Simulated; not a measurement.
FeIr: convergence with smearing width

Input of the first run (smearing width 0.3 eV); the others differ in this setting and in those tied to it:

Contents of input.yaml:

```yaml
crystal:
  lattice:
    - [1.3584259545, 0.7842875905, 4.2497758083]
    - [-1.3584259545, 0.7842875905, 4.2497758083]
    - [0.0, -1.568575181, 4.2497758083]
  atoms:
    - { symbol: Ir, position: [0.522592, 0.477894, 0.50439], spin: 0.6 }
    - { symbol: Fe, position: [-0.015314, -0.010933, 0.029555], spin: 3.0 }
hamiltonian:
  xc: pbesol
  pseudopotentials: { kind: paw, source: jth, xc_functional: pbe }
magnetization:
  spin_polarized: true
kpoints:
  mp_grid: { grid: [8, 8, 8] }
scf:
  occupations: { method: gaussian, width: 0.3 }
output:
  forces: true
  stress: true
  eigenvalues: true
```

Potentials or basis: JTH PAW.

Launch:

```bash
$ dft run input.yaml --threads 2 --pin off --max-ram 5632MiB --backend cpu --events-out ev --progress --plain --runs-dir out
```

The cell isn't the ideal one: atoms moved at random, drawn with an rms of 0.05 Å.

The cell comes from a database or a generator and needn't be the stable form of this composition.

Hardware: 2 threads of Arm Neoverse V2, with other jobs on the host.

Question: The values tried are 0.3 eV, 0.2 eV, 0.15 eV, 0.1 eV, 0.05 eV, 0.025 eV, 0.01 eV, 0.005 eV, loosest first. From which on does the pressure stay within 0.1 GPa of the tightest run that finished?

Answer: From 0.05 eV on.

```tsv
smearing width	energy less the tightest run, at zero smearing (meV/atom)	pressure (GPa)	largest force (eV/Å)	absolute moment (μB)	SCF cycles	CPU time (s)	peak memory (GiB)
0.3 eV	2.44	-12.90	0.230	2.87	12	180	1.5
0.2 eV	1.22	-12.99	0.238	2.89	12	190	1.5
0.15 eV	0.60	-13.00	0.242	2.90	11	180	1.5
0.1 eV	0.18	-12.95	0.248	2.91	13	190	1.5
0.05 eV	0.04	-12.82	0.254	2.93	13	190	1.5
0.025 eV	0.01	-12.79	0.257	2.93	12	190	1.5
0.01 eV	0.00	-12.78	0.260	2.93	12	190	1.5
0.005 eV	0.00	-12.78	0.260	2.93	11	180	1.5
```

Against the tightest run, the energy stays within 1 meV/atom from 0.15 eV on; the largest force stays within 0.005 eV/Å from 0.025 eV on; the absolute moment stays within 0.02 μB from 0.1 eV on. Narrower smearing needs a denser k mesh, so at a fixed mesh the narrowest width isn't the most accurate. The tightest run that finished is the yardstick and may itself not be fully converged.

Spin-orbit coupling is left out, which matters for the levels of Ir.
